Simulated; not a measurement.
## Zr2BN under changes of volume

One of the cells (13.334 Å³/atom); the others are scaled copies at fixed shape and fractional positions:

```
Zr N B
1.0
     1.66778    0.96289    5.53544
    -1.66778    0.96289    5.53544
     0.00000   -1.92579    5.53544
Zr N B
2 1 1
Direct
  0.74754 0.74754 0.74754
  0.25246 0.25246 0.25246
  0.00000 0.00000 0.00000
  0.50000 0.50000 0.50000
```

The cell comes from a database or a generator and needn't be the stable form of this composition.

```yaml
Program: an electronic-structure code
Functional: PBEsol
Potentials_or_basis: built-in PAW
Cutoff: "420 eV (not typed: the program's choice for these potentials)"
k_mesh: 9 × 9 × 9
Occupations: fermi-dirac, width 0.05 eV
Spin: no spin polarisation
```

```tsv
volume (Å³/atom)	energy over the lowest point (meV/atom)	pressure (GPa)	largest force (eV/Å)
12.534	?	?	?
12.801	1.48	3.2	0.321
13.067	0.00	-1.3	0.294
13.334	5.64	-5.4	0.266
13.601	17.68	-9.0	0.238
13.867	35.52	-12.3	0.211
14.134	58.54	-15.3	0.183
```

Task: What does the run at 12.534 Å³/atom give?

Result: Energy over the lowest point 10.87 meV/atom; pressure 8.2 GPa; largest force 0.348 eV/Å.

Worked out: A Birch-Murnaghan fit of order 3 (a polynomial in V^(-2/3)) to the other rows has its minimum at 12.99 Å³/atom with B0 = V·E''(V) = 215 GPa and B' = 4.2 at fixed shape and positions, which overstates the stiffness. It gives 10.91 meV/atom at 12.534 Å³/atom, against the run's 10.87, and -dE/dV = 8.2 GPa, against 8.2.

Energies are extrapolated to zero smearing.

Caveats: the PAW data sets come from PBE, with cores solved anew for the run's functional, which leaves a small shift of forces and pressure.

Run times: 7 timed runs behind this (PBEsol single point; inputs of 4 atoms) took 3 to 4.5 s of wall time each (median 3.2 s), on one thread of Intel Xeon at 2.3 GHz. Launch command: `dft run input.yaml --threads 1 --pin off --max-ram 3584MiB --backend cpu --events-out ev --progress --plain --runs-dir out`. The hosts were shared with other jobs. The program was a development build.
